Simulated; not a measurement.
## TePb2S: equation of state with LDA

Crystal: TePb2S.

```
CELL_PARAMETERS angstrom
2.22198 1.28286 7.25989
-2.22198 1.28286 7.25989
0.00000 -2.56572 7.25989
ATOMIC_POSITIONS crystal
Pb 0.25829 0.25829 0.25829
Pb 0.74171 0.74171 0.74171
Te 0.50000 0.50000 0.50000
S 0.00000 0.00000 0.00000
```

The cell comes from a database or a generator and needn't be the stable form of this composition.

* Program: an electronic-structure code
* Task: equation of state
* Functional: LDA
* Potentials or basis: built-in PAW
* Cutoff: 420 eV
* Density cutoff: 1680 eV
* k mesh: 6 × 6 × 6
* Occupations: fermi-dirac, width 0.05 eV
* Spin: no spin polarisation

```json
{
 "Equilibrium volume": "28.48 Å³/atom (rough: see the caveat)",
 "Bulk modulus at fixed shape and positions": "56 GPa (rough)"
}
```

Energy against volume, from the lowest point:
```
volume (Å³/atom)  energy (meV/atom)
          29.179               0.00
          29.800               7.03
          30.420              17.75
          31.041              31.75
          31.662              48.66
          32.283              68.15
          32.904              89.91
```


Caveat: the minimum lies near or beyond the end of the volumes run; the cell was scaled at fixed shape and fractional positions, which overstates the stiffness of a crystal with free parameters, most of all of layers and chains. Spin-orbit coupling is left out, which matters for the levels of Pb, Te.

Cost: a run of the LDA equation of state behind this (4 atoms in its input) took 37 s of wall time on one thread of Intel Xeon at 2.3 GHz. The host was shared, and the program was a development build.
